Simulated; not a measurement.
# GeHCl (triplet): PBE, BLYP, r2SCAN, B97M-V, PBE0, B3LYP over vertical spin and charge gaps, def2-QZVPP

How well do these functionals follow the top wave-function level for GeHCl (triplet) over vertical spin and charge gaps?

Computed with an electronic-structure code, Gaussian basis. Level: def2-QZVPP, all electrons in the functionals.

To be run: PBE, BLYP, r2SCAN, B97M-V, PBE0, B3LYP, at charge 0, triplet; charge 0, singlet; charge 0, quintet; charge 1, doublet; charge 1, quartet.

10 further runs of the same task are left out: 10 set aside as unsound or not needed.

### Step 1. The system

The geometry is a PBE0/def2-TZVP stationary point (not a proven minimum). No spin-orbit coupling is included. The filled d shell of Ge may be among the frozen orbitals whatever the setting's name suggests; the logs give the count.

3 atoms, charge 0, spin multiplicity 3.

Atoms are counted from 1 here; the program's logs count them from 0.

Bond lengths: Ge1–Cl2 2.148 Å, Ge1–H3 1.556 Å. Angles: Cl2–Ge1–H3 115.2°.

No dispersion term is added; B97M-V holds VV10 nonlocal correlation. B3LYP takes the VWN-RPA correlation.

The geometry shown and the zero of energy belong to the point charge 0, triplet. The yardstick, RCCSD(T), and other wave-function levels (R restricted, U unrestricted, valence and pair active spaces) come from earlier runs.

### Step 2. PBE, charge 0, triplet

The input, in.yaml:

```yaml
crystal:
  periodic: [false, false, false]
  atoms:
    - {symbol: Ge, position_ang: [0.000000, -0.039179, 0.691027]}
    - {symbol: Cl, position_ang: [0.000000, 0.042088, -1.455820]}
    - {symbol: H, position_ang: [0.000000, 1.343123, 1.405821]}
basis:
  gaussian: {orbitals: "def2-QZVPP.json"}
magnetization: {spin_polarized: true, initial_magnetization: 2}
hamiltonian: {xc: {name: PBE}}
output: {orbitals: {seedname: orbitals}}
```

On the command line:

```sh
dft run in.yaml --threads 2 --pin off --events-out ev --progress --plain --max-ram 24576MiB --backend cuda --devices 0, --max-vram 18GiB
```

Output, cut to the lines that bear on the results:

```text
Functional definition: PBE
  name "PBE"
  cite "Perdew, Burke & Ernzerhof, Phys. Rev. Lett. 77, 3865 (1996) doi:10.1103/PhysRevLett.77.3865"
  parent pbe
[...]
897 factors; their error is unknown
[...]
mean field -69044.20348763 eV, -2537.3276783283 hartree, gradient 2.4e-5 eV, S^2 2.002778; 0 other end points of the search recorded, 0 dependent functions left out
reference -69044.20352464 eV, -2537.3276796886 hartree; 26, 24 occupied and 163, 165 virtual orbitals, 897 factors
Total energy: -69044.20352464 eV, -2537.3276796886 hartree
```

It took 23 s on 1 × H100 (card shared with other runs) with 2 threads of AMD EPYC 7R13, shared host; peak host memory 0.79 GiB.

From the report: ⟨S²⟩ of the determinant 2.003 (pure triplet: 2.00).

### Step 3. PBE, charge 0, singlet

in.yaml: that of step 2 with these lines changed.

```diff
@@ -8,3 +8,3 @@
   gaussian: {orbitals: "def2-QZVPP.json"}
-magnetization: {spin_polarized: true, initial_magnetization: 2}
+magnetization: {spin_polarized: true, initial_magnetization: 0}
 hamiltonian: {xc: {name: PBE}}
```

The command is unchanged.

Output, cut to the lines that bear on the results:

```text
Functional definition: PBE
  name "PBE"
  cite "Perdew, Burke & Ernzerhof, Phys. Rev. Lett. 77, 3865 (1996) doi:10.1103/PhysRevLett.77.3865"
  parent pbe
[...]
897 factors; their error is unknown
[...]
mean field -69045.54111813 eV, -2537.3768353425 hartree, gradient 7.3e-6 eV, S^2 0.000000; 1 other end points of the search recorded, 0 dependent functions left out
reference -69045.54115151 eV, -2537.3768365692 hartree; 25, 25 occupied and 164, 164 virtual orbitals, 897 factors
Total energy: -69045.54115151 eV, -2537.3768365692 hartree
```

Wall time 2.3 s (1 × H100 (card shared with other runs) with 2 threads of AMD EPYC 7R13, shared host); peak host memory 0.8 GiB.

From the report: ⟨S²⟩ of the determinant 0.000 (pure singlet: 0.00).

From charge 0, triplet: -129.1 kJ/mol.

### Step 4. PBE, charge 0, quintet

in.yaml: that of step 3 with these lines changed.

```diff
@@ -8,3 +8,3 @@
   gaussian: {orbitals: "def2-QZVPP.json"}
-magnetization: {spin_polarized: true, initial_magnetization: 0}
+magnetization: {spin_polarized: true, initial_magnetization: 4}
 hamiltonian: {xc: {name: PBE}}
```

Same command.

Output, cut to the lines that bear on the results:

```text
Functional definition: PBE
  name "PBE"
  cite "Perdew, Burke & Ernzerhof, Phys. Rev. Lett. 77, 3865 (1996) doi:10.1103/PhysRevLett.77.3865"
  parent pbe
[...]
897 factors; their error is unknown
[...]
mean field -69037.40289517 eV, -2537.0777611650 hartree, gradient 8.7e-6 eV, S^2 6.003670; 8 other end points of the search recorded, 0 dependent functions left out
reference -69037.40293266 eV, -2537.0777625429 hartree; 27, 23 occupied and 162, 166 virtual orbitals, 897 factors
Total energy: -69037.40293266 eV, -2537.0777625429 hartree
```

Run time: 6.5 s. Hardware: 1 × H100 (card shared with other runs) with 2 threads of AMD EPYC 7R13, shared host; peak host memory 0.81 GiB.

From the report: ⟨S²⟩ of the determinant 6.004 (pure quintet: 6.00).

From charge 0, triplet: +656.2 kJ/mol.

### Step 5. PBE, charge 1, doublet

in.yaml: that of step 4 with these lines changed.

```diff
@@ -8,3 +8,4 @@
   gaussian: {orbitals: "def2-QZVPP.json"}
-magnetization: {spin_polarized: true, initial_magnetization: 4}
+total_charge: 1
+magnetization: {spin_polarized: true, initial_magnetization: 1}
 hamiltonian: {xc: {name: PBE}}
```

Launched as before.

Output, cut to the lines that bear on the results:

```text
Functional definition: PBE
  name "PBE"
  cite "Perdew, Burke & Ernzerhof, Phys. Rev. Lett. 77, 3865 (1996) doi:10.1103/PhysRevLett.77.3865"
  parent pbe
[...]
897 factors; their error is unknown
[...]
mean field -69036.63476698 eV, -2537.0495329748 hartree, gradient 1.4e-5 eV, S^2 0.753887; 0 other end points of the search recorded, 0 dependent functions left out
reference -69036.63480527 eV, -2537.0495343821 hartree; 25, 24 occupied and 164, 165 virtual orbitals, 897 factors
Total energy: -69036.63480527 eV, -2537.0495343821 hartree
```

Run time: 5.5 s. Hardware: 1 × H100 (card shared with other runs) with 2 threads of AMD EPYC 7R13, shared host; peak host memory 0.8 GiB.

From the report: ⟨S²⟩ of the determinant 0.754 (pure doublet: 0.75).

From charge 0, triplet: +730.3 kJ/mol.

### Step 6. PBE, charge 1, quartet

in.yaml: that of step 5 with these lines changed.

```diff
@@ -9,3 +9,3 @@
 total_charge: 1
-magnetization: {spin_polarized: true, initial_magnetization: 1}
+magnetization: {spin_polarized: true, initial_magnetization: 3}
 hamiltonian: {xc: {name: PBE}}
```

The command is unchanged.

Output, cut to the lines that bear on the results:

```text
Functional definition: PBE
  name "PBE"
  cite "Perdew, Burke & Ernzerhof, Phys. Rev. Lett. 77, 3865 (1996) doi:10.1103/PhysRevLett.77.3865"
  parent pbe
[...]
897 factors; their error is unknown
[...]
mean field -69032.20405666 eV, -2536.8867073737 hartree, gradient 7.5e-6 eV, S^2 3.754759; 10 other end points of the search recorded, 0 dependent functions left out
reference -69032.20409844 eV, -2536.8867089092 hartree; 26, 23 occupied and 163, 166 virtual orbitals, 897 factors
Total energy: -69032.20409844 eV, -2536.8867089092 hartree
```

It took 9.5 s on 1 × H100 (card shared with other runs) with 2 threads of AMD EPYC 7R13, shared host; peak host memory 0.81 GiB.

From the report: ⟨S²⟩ of the determinant 3.755 (pure quartet: 3.75).

From charge 0, triplet: +1157.8 kJ/mol.

### Step 7. BLYP, charge 0, triplet

in.yaml: that of step 6 with these lines changed.

```diff
@@ -8,5 +8,3 @@
   gaussian: {orbitals: "def2-QZVPP.json"}
-total_charge: 1
-magnetization: {spin_polarized: true, initial_magnetization: 3}
-hamiltonian: {xc: {name: PBE}}
-output: {orbitals: {seedname: orbitals}}
+magnetization: {spin_polarized: true, initial_magnetization: 2}
+hamiltonian: {xc: {name: BLYP}}
```

The command is unchanged.

Output, cut to the lines that bear on the results:

```text
Functional definition: BLYP
  name "BLYP"
  cite "Becke, Phys. Rev. A 38, 3098 (1988) doi:10.1103/PhysRevA.38.3098"
  cite "Lee, Yang & Parr, Phys. Rev. B 37, 785 (1988) doi:10.1103/PhysRevB.37.785"
[...]
897 factors; their error is unknown
[...]
mean field -69059.45858404 eV, -2537.8882927811 hartree, gradient 1.2e-5 eV, S^2 2.002489; 0 other end points of the search recorded, 0 dependent functions left out
reference -69059.45885610 eV, -2537.8883027794 hartree; 26, 24 occupied and 163, 165 virtual orbitals, 897 factors
Total energy: -69059.45885610 eV, -2537.8883027794 hartree
```

Wall time 29 s (1 × H100 (card shared with other runs) with 2 threads of AMD EPYC 7R13, shared host); peak host memory 0.78 GiB.

From the report: ⟨S²⟩ of the determinant 2.002 (pure triplet: 2.00).

### Step 8. BLYP, charge 0, singlet

in.yaml: that of step 7 with these lines changed.

```diff
@@ -8,3 +8,3 @@
   gaussian: {orbitals: "def2-QZVPP.json"}
-magnetization: {spin_polarized: true, initial_magnetization: 2}
+magnetization: {spin_polarized: true, initial_magnetization: 0}
 hamiltonian: {xc: {name: BLYP}}
```

The command is unchanged.

Output, cut to the lines that bear on the results:

```text
Functional definition: BLYP
  name "BLYP"
  cite "Becke, Phys. Rev. A 38, 3098 (1988) doi:10.1103/PhysRevA.38.3098"
  cite "Lee, Yang & Parr, Phys. Rev. B 37, 785 (1988) doi:10.1103/PhysRevB.37.785"
[...]
897 factors; their error is unknown
[...]
mean field -69060.96871714 eV, -2537.9437891492 hartree, gradient 1.9e-5 eV, S^2 0.000000; 1 other end points of the search recorded, 0 dependent functions left out
reference -69060.96898411 eV, -2537.9437989598 hartree; 25, 25 occupied and 164, 164 virtual orbitals, 897 factors
Total energy: -69060.96898411 eV, -2537.9437989598 hartree
```

It took 4.6 s on 1 × H100 (card shared with other runs) with 2 threads of AMD EPYC 7R13, shared host; peak host memory 0.8 GiB.

From the report: ⟨S²⟩ of the determinant 0.000 (pure singlet: 0.00).

From charge 0, triplet: -145.7 kJ/mol.

### Step 9. BLYP, charge 0, quintet

in.yaml: that of step 8 with these lines changed.

```diff
@@ -8,3 +8,3 @@
   gaussian: {orbitals: "def2-QZVPP.json"}
-magnetization: {spin_polarized: true, initial_magnetization: 0}
+magnetization: {spin_polarized: true, initial_magnetization: 4}
 hamiltonian: {xc: {name: BLYP}}
```

Launched as before.

Output, cut to the lines that bear on the results:

```text
Functional definition: BLYP
  name "BLYP"
  cite "Becke, Phys. Rev. A 38, 3098 (1988) doi:10.1103/PhysRevA.38.3098"
  cite "Lee, Yang & Parr, Phys. Rev. B 37, 785 (1988) doi:10.1103/PhysRevB.37.785"
[...]
897 factors; their error is unknown
[...]
mean field -69052.54180519 eV, -2537.6341058470 hartree, gradient 7.8e-6 eV, S^2 6.003724; 8 other end points of the search recorded, 0 dependent functions left out
reference -69052.54207235 eV, -2537.6341156649 hartree; 27, 23 occupied and 162, 166 virtual orbitals, 897 factors
Total energy: -69052.54207235 eV, -2537.6341156649 hartree
```

Run time: 9.5 s. Hardware: 1 × H100 (card shared with other runs) with 2 threads of AMD EPYC 7R13, shared host; peak host memory 0.81 GiB.

From the report: ⟨S²⟩ of the determinant 6.004 (pure quintet: 6.00).

From charge 0, triplet: +667.4 kJ/mol.

### Step 10. BLYP, charge 1, doublet

in.yaml: that of step 9 with these lines changed.

```diff
@@ -8,3 +8,4 @@
   gaussian: {orbitals: "def2-QZVPP.json"}
-magnetization: {spin_polarized: true, initial_magnetization: 4}
+total_charge: 1
+magnetization: {spin_polarized: true, initial_magnetization: 1}
 hamiltonian: {xc: {name: BLYP}}
```

The command is unchanged.

Output, cut to the lines that bear on the results:

```text
Functional definition: BLYP
  name "BLYP"
  cite "Becke, Phys. Rev. A 38, 3098 (1988) doi:10.1103/PhysRevA.38.3098"
  cite "Lee, Yang & Parr, Phys. Rev. B 37, 785 (1988) doi:10.1103/PhysRevB.37.785"
[...]
897 factors; their error is unknown
[...]
mean field -69052.11549333 eV, -2537.6184391750 hartree, gradient 7.1e-6 eV, S^2 0.753641; 0 other end points of the search recorded, 0 dependent functions left out
reference -69052.11577537 eV, -2537.6184495395 hartree; 25, 24 occupied and 164, 165 virtual orbitals, 897 factors
Total energy: -69052.11577537 eV, -2537.6184495395 hartree
```

It took 3.6 s on 1 × H100 (card shared with other runs) with 2 threads of AMD EPYC 7R13, shared host; peak host memory 0.79 GiB.

From the report: ⟨S²⟩ of the determinant 0.754 (pure doublet: 0.75).

From charge 0, triplet: +708.5 kJ/mol.

### Step 11. BLYP, charge 1, quartet

in.yaml: that of step 10 with these lines changed.

```diff
@@ -9,3 +9,3 @@
 total_charge: 1
-magnetization: {spin_polarized: true, initial_magnetization: 1}
+magnetization: {spin_polarized: true, initial_magnetization: 3}
 hamiltonian: {xc: {name: BLYP}}
```

Same command.

Output, cut to the lines that bear on the results:

```text
Functional definition: BLYP
  name "BLYP"
  cite "Becke, Phys. Rev. A 38, 3098 (1988) doi:10.1103/PhysRevA.38.3098"
  cite "Lee, Yang & Parr, Phys. Rev. B 37, 785 (1988) doi:10.1103/PhysRevB.37.785"
[...]
897 factors; their error is unknown
[...]
mean field -69047.57996617 eV, -2537.4517616262 hartree, gradient 2.3e-6 eV, S^2 3.754607; 10 other end points of the search recorded, 0 dependent functions left out
reference -69047.58024842 eV, -2537.4517719987 hartree; 26, 23 occupied and 163, 166 virtual orbitals, 897 factors
Total energy: -69047.58024842 eV, -2537.4517719987 hartree
```

Run time: 12 s. Hardware: 1 × H100 (card shared with other runs) with 2 threads of AMD EPYC 7R13, shared host; peak host memory 0.82 GiB.

From the report: ⟨S²⟩ of the determinant 3.755 (pure quartet: 3.75).

From charge 0, triplet: +1146.1 kJ/mol.

### Step 12. r2SCAN, charge 0, triplet

in.yaml: that of step 11 with these lines changed.

```diff
@@ -8,4 +8,3 @@
   gaussian: {orbitals: "def2-QZVPP.json"}
-total_charge: 1
-magnetization: {spin_polarized: true, initial_magnetization: 3}
-hamiltonian: {xc: {name: BLYP}}
+magnetization: {spin_polarized: true, initial_magnetization: 2}
+hamiltonian: {xc: {name: r2SCAN}}
```

Launched as before.

Output, cut to the lines that bear on the results:

```text
Functional definition: r2SCAN
  name "r2SCAN"
  cite "Furness, Kaplan, Ning, Perdew & Sun, J. Phys. Chem. Lett. 11, 8208 (2020) doi:10.1021/acs.jpclett.0c02405"
  cite "Furness, Kaplan, Ning, Perdew & Sun, J. Phys. Chem. Lett. 11, 9248 (2020) doi:10.1021/acs.jpclett.0c03077"
  parent r2scan
[...]
897 factors; their error is unknown
[...]
mean field -69056.79049815 eV, -2537.7902424333 hartree, gradient 2.9e-5 eV, S^2 2.005906; 0 other end points of the search recorded, 0 dependent functions left out
reference -69056.79051268 eV, -2537.7902429672 hartree; 26, 24 occupied and 163, 165 virtual orbitals, 897 factors
Total energy: -69056.79051268 eV, -2537.7902429672 hartree
```

Wall time 40 s (1 × H100 (card shared with other runs) with 2 threads of AMD EPYC 7R13, shared host); peak host memory 0.82 GiB.

From the report: ⟨S²⟩ of the determinant 2.006 (pure triplet: 2.00).

### Step 13. r2SCAN, charge 0, singlet

in.yaml: that of step 12 with these lines changed.

```diff
@@ -8,3 +8,3 @@
   gaussian: {orbitals: "def2-QZVPP.json"}
-magnetization: {spin_polarized: true, initial_magnetization: 2}
+magnetization: {spin_polarized: true, initial_magnetization: 0}
 hamiltonian: {xc: {name: r2SCAN}}
```

Launched as before.

Output, cut to the lines that bear on the results:

```text
Functional definition: r2SCAN
  name "r2SCAN"
  cite "Furness, Kaplan, Ning, Perdew & Sun, J. Phys. Chem. Lett. 11, 8208 (2020) doi:10.1021/acs.jpclett.0c02405"
  cite "Furness, Kaplan, Ning, Perdew & Sun, J. Phys. Chem. Lett. 11, 9248 (2020) doi:10.1021/acs.jpclett.0c03077"
  parent r2scan
[...]
897 factors; their error is unknown
[...]
mean field -69057.92156925 eV, -2537.8318085296 hartree, gradient 6.8e-6 eV, S^2 0.000000; 1 other end points of the search recorded, 0 dependent functions left out
reference -69057.92158277 eV, -2537.8318090264 hartree; 25, 25 occupied and 164, 164 virtual orbitals, 897 factors
Total energy: -69057.92158277 eV, -2537.8318090264 hartree
```

It took 4.2 s on 1 × H100 (card shared with other runs) with 2 threads of AMD EPYC 7R13, shared host; peak host memory 0.84 GiB.

From the report: ⟨S²⟩ of the determinant 0.000 (pure singlet: 0.00).

From charge 0, triplet: -109.1 kJ/mol.

### Step 14. r2SCAN, charge 0, quintet

in.yaml: that of step 13 with these lines changed.

```diff
@@ -8,3 +8,3 @@
   gaussian: {orbitals: "def2-QZVPP.json"}
-magnetization: {spin_polarized: true, initial_magnetization: 0}
+magnetization: {spin_polarized: true, initial_magnetization: 4}
 hamiltonian: {xc: {name: r2SCAN}}
```

Launched as before.

Output, cut to the lines that bear on the results:

```text
Functional definition: r2SCAN
  name "r2SCAN"
  cite "Furness, Kaplan, Ning, Perdew & Sun, J. Phys. Chem. Lett. 11, 8208 (2020) doi:10.1021/acs.jpclett.0c02405"
  cite "Furness, Kaplan, Ning, Perdew & Sun, J. Phys. Chem. Lett. 11, 9248 (2020) doi:10.1021/acs.jpclett.0c03077"
  parent r2scan
[...]
897 factors; their error is unknown
[...]
mean field -69049.92983603 eV, -2537.5381177507 hartree, gradient 8.4e-6 eV, S^2 6.008392; 7 other end points of the search recorded, 0 dependent functions left out
reference -69049.92985029 eV, -2537.5381182748 hartree; 27, 23 occupied and 162, 166 virtual orbitals, 897 factors
Total energy: -69049.92985029 eV, -2537.5381182748 hartree
```

Run time: 7.5 s. Hardware: 1 × H100 (card shared with other runs) with 2 threads of AMD EPYC 7R13, shared host; peak host memory 0.84 GiB.

From the report: ⟨S²⟩ of the determinant 6.008 (pure quintet: 6.00).

From charge 0, triplet: +662.0 kJ/mol.

### Step 15. r2SCAN, charge 1, doublet

in.yaml: that of step 14 with these lines changed.

```diff
@@ -8,3 +8,4 @@
   gaussian: {orbitals: "def2-QZVPP.json"}
-magnetization: {spin_polarized: true, initial_magnetization: 4}
+total_charge: 1
+magnetization: {spin_polarized: true, initial_magnetization: 1}
 hamiltonian: {xc: {name: r2SCAN}}
```

Launched as before.

Output, cut to the lines that bear on the results:

```text
Functional definition: r2SCAN
  name "r2SCAN"
  cite "Furness, Kaplan, Ning, Perdew & Sun, J. Phys. Chem. Lett. 11, 8208 (2020) doi:10.1021/acs.jpclett.0c02405"
  cite "Furness, Kaplan, Ning, Perdew & Sun, J. Phys. Chem. Lett. 11, 9248 (2020) doi:10.1021/acs.jpclett.0c03077"
  parent r2scan
[...]
897 factors; their error is unknown
[...]
mean field -69048.98965049 eV, -2537.5035665695 hartree, gradient 4.4e-5 eV, S^2 0.759127; 0 other end points of the search recorded, 0 dependent functions left out
reference -69048.98966492 eV, -2537.5035670997 hartree; 25, 24 occupied and 164, 165 virtual orbitals, 897 factors
Total energy: -69048.98966492 eV, -2537.5035670997 hartree
```

Run time: 4.8 s. Hardware: 1 × H100 (card shared with other runs) with 2 threads of AMD EPYC 7R13, shared host; peak host memory 0.82 GiB.

From the report: ⟨S²⟩ of the determinant 0.759 (pure doublet: 0.75).

From charge 0, triplet: +752.7 kJ/mol.

### Step 16. r2SCAN, charge 1, quartet

in.yaml: that of step 15 with these lines changed.

```diff
@@ -9,3 +9,3 @@
 total_charge: 1
-magnetization: {spin_polarized: true, initial_magnetization: 1}
+magnetization: {spin_polarized: true, initial_magnetization: 3}
 hamiltonian: {xc: {name: r2SCAN}}
```

The command is unchanged.

Output, cut to the lines that bear on the results:

```text
Functional definition: r2SCAN
  name "r2SCAN"
  cite "Furness, Kaplan, Ning, Perdew & Sun, J. Phys. Chem. Lett. 11, 8208 (2020) doi:10.1021/acs.jpclett.0c02405"
  cite "Furness, Kaplan, Ning, Perdew & Sun, J. Phys. Chem. Lett. 11, 9248 (2020) doi:10.1021/acs.jpclett.0c03077"
  parent r2scan
[...]
897 factors; their error is unknown
[...]
mean field -69044.77917598 eV, -2537.3488344850 hartree, gradient 1.1e-6 eV, S^2 3.760809; 10 other end points of the search recorded, 0 dependent functions left out
reference -69044.77919182 eV, -2537.3488350672 hartree; 26, 23 occupied and 163, 166 virtual orbitals, 897 factors
Total energy: -69044.77919182 eV, -2537.3488350672 hartree
```

It took 19 s on 1 × H100 (card shared with other runs) with 2 threads of AMD EPYC 7R13, shared host; peak host memory 0.84 GiB.

From the report: ⟨S²⟩ of the determinant 3.761 (pure quartet: 3.75).

From charge 0, triplet: +1158.9 kJ/mol.

### Step 17. B97M-V, charge 0, triplet

in.yaml: that of step 16 with these lines changed.

```diff
@@ -8,4 +8,3 @@
   gaussian: {orbitals: "def2-QZVPP.json"}
-total_charge: 1
-magnetization: {spin_polarized: true, initial_magnetization: 3}
-hamiltonian: {xc: {name: r2SCAN}}
+magnetization: {spin_polarized: true, initial_magnetization: 2}
+hamiltonian: {xc: {name: B97M-V}}
```

The command is unchanged.

Output, cut to the lines that bear on the results:

```text
Functional definition: B97M-V
  name "B97M-V"
  cite "Mardirossian & Head-Gordon, J. Chem. Phys. 142, 074111 (2015) doi:10.1063/1.4907719"
  cite "Becke, J. Chem. Phys. 107, 8554 (1997) doi:10.1063/1.475007"
  cite "Vydrov & Van Voorhis, J. Chem. Phys. 133, 244103 (2010) doi:10.1063/1.3521275"
  # Of w^i u^j: cxij and so on, Table III.
[...]
  gx(w, u) = cx00 + cx01*u + cx02*u^2 + (cx10 + cx11*u)*w
[...]
  gos(w, u) = cos00 + cos01*u + cos03*u^3 + cos10*w + cos32*w^3*u^2
[...]
      + integral(e_c_pw_mod_opposite_spin*gos(b97_w_opposite, b97_u_opposite)) + vv10(b, c)
897 factors; their error is unknown
[...]
mean field -69043.77419827 eV, -2537.3119022354 hartree, gradient 8.5e-5 eV, S^2 2.002994; 0 other end points of the search recorded, 0 dependent functions left out
reference -69043.77425096 eV, -2537.3119041718 hartree; 26, 24 occupied and 163, 165 virtual orbitals, 897 factors
Total energy: -69043.77425096 eV, -2537.3119041718 hartree
```

Wall time 21 s (1 × H100 (card shared with other runs) with 2 threads of AMD EPYC 7R13, shared host); peak host memory 0.87 GiB.

From the report: ⟨S²⟩ of the determinant 2.003 (pure triplet: 2.00).

(Continued in part 2 of 2.)
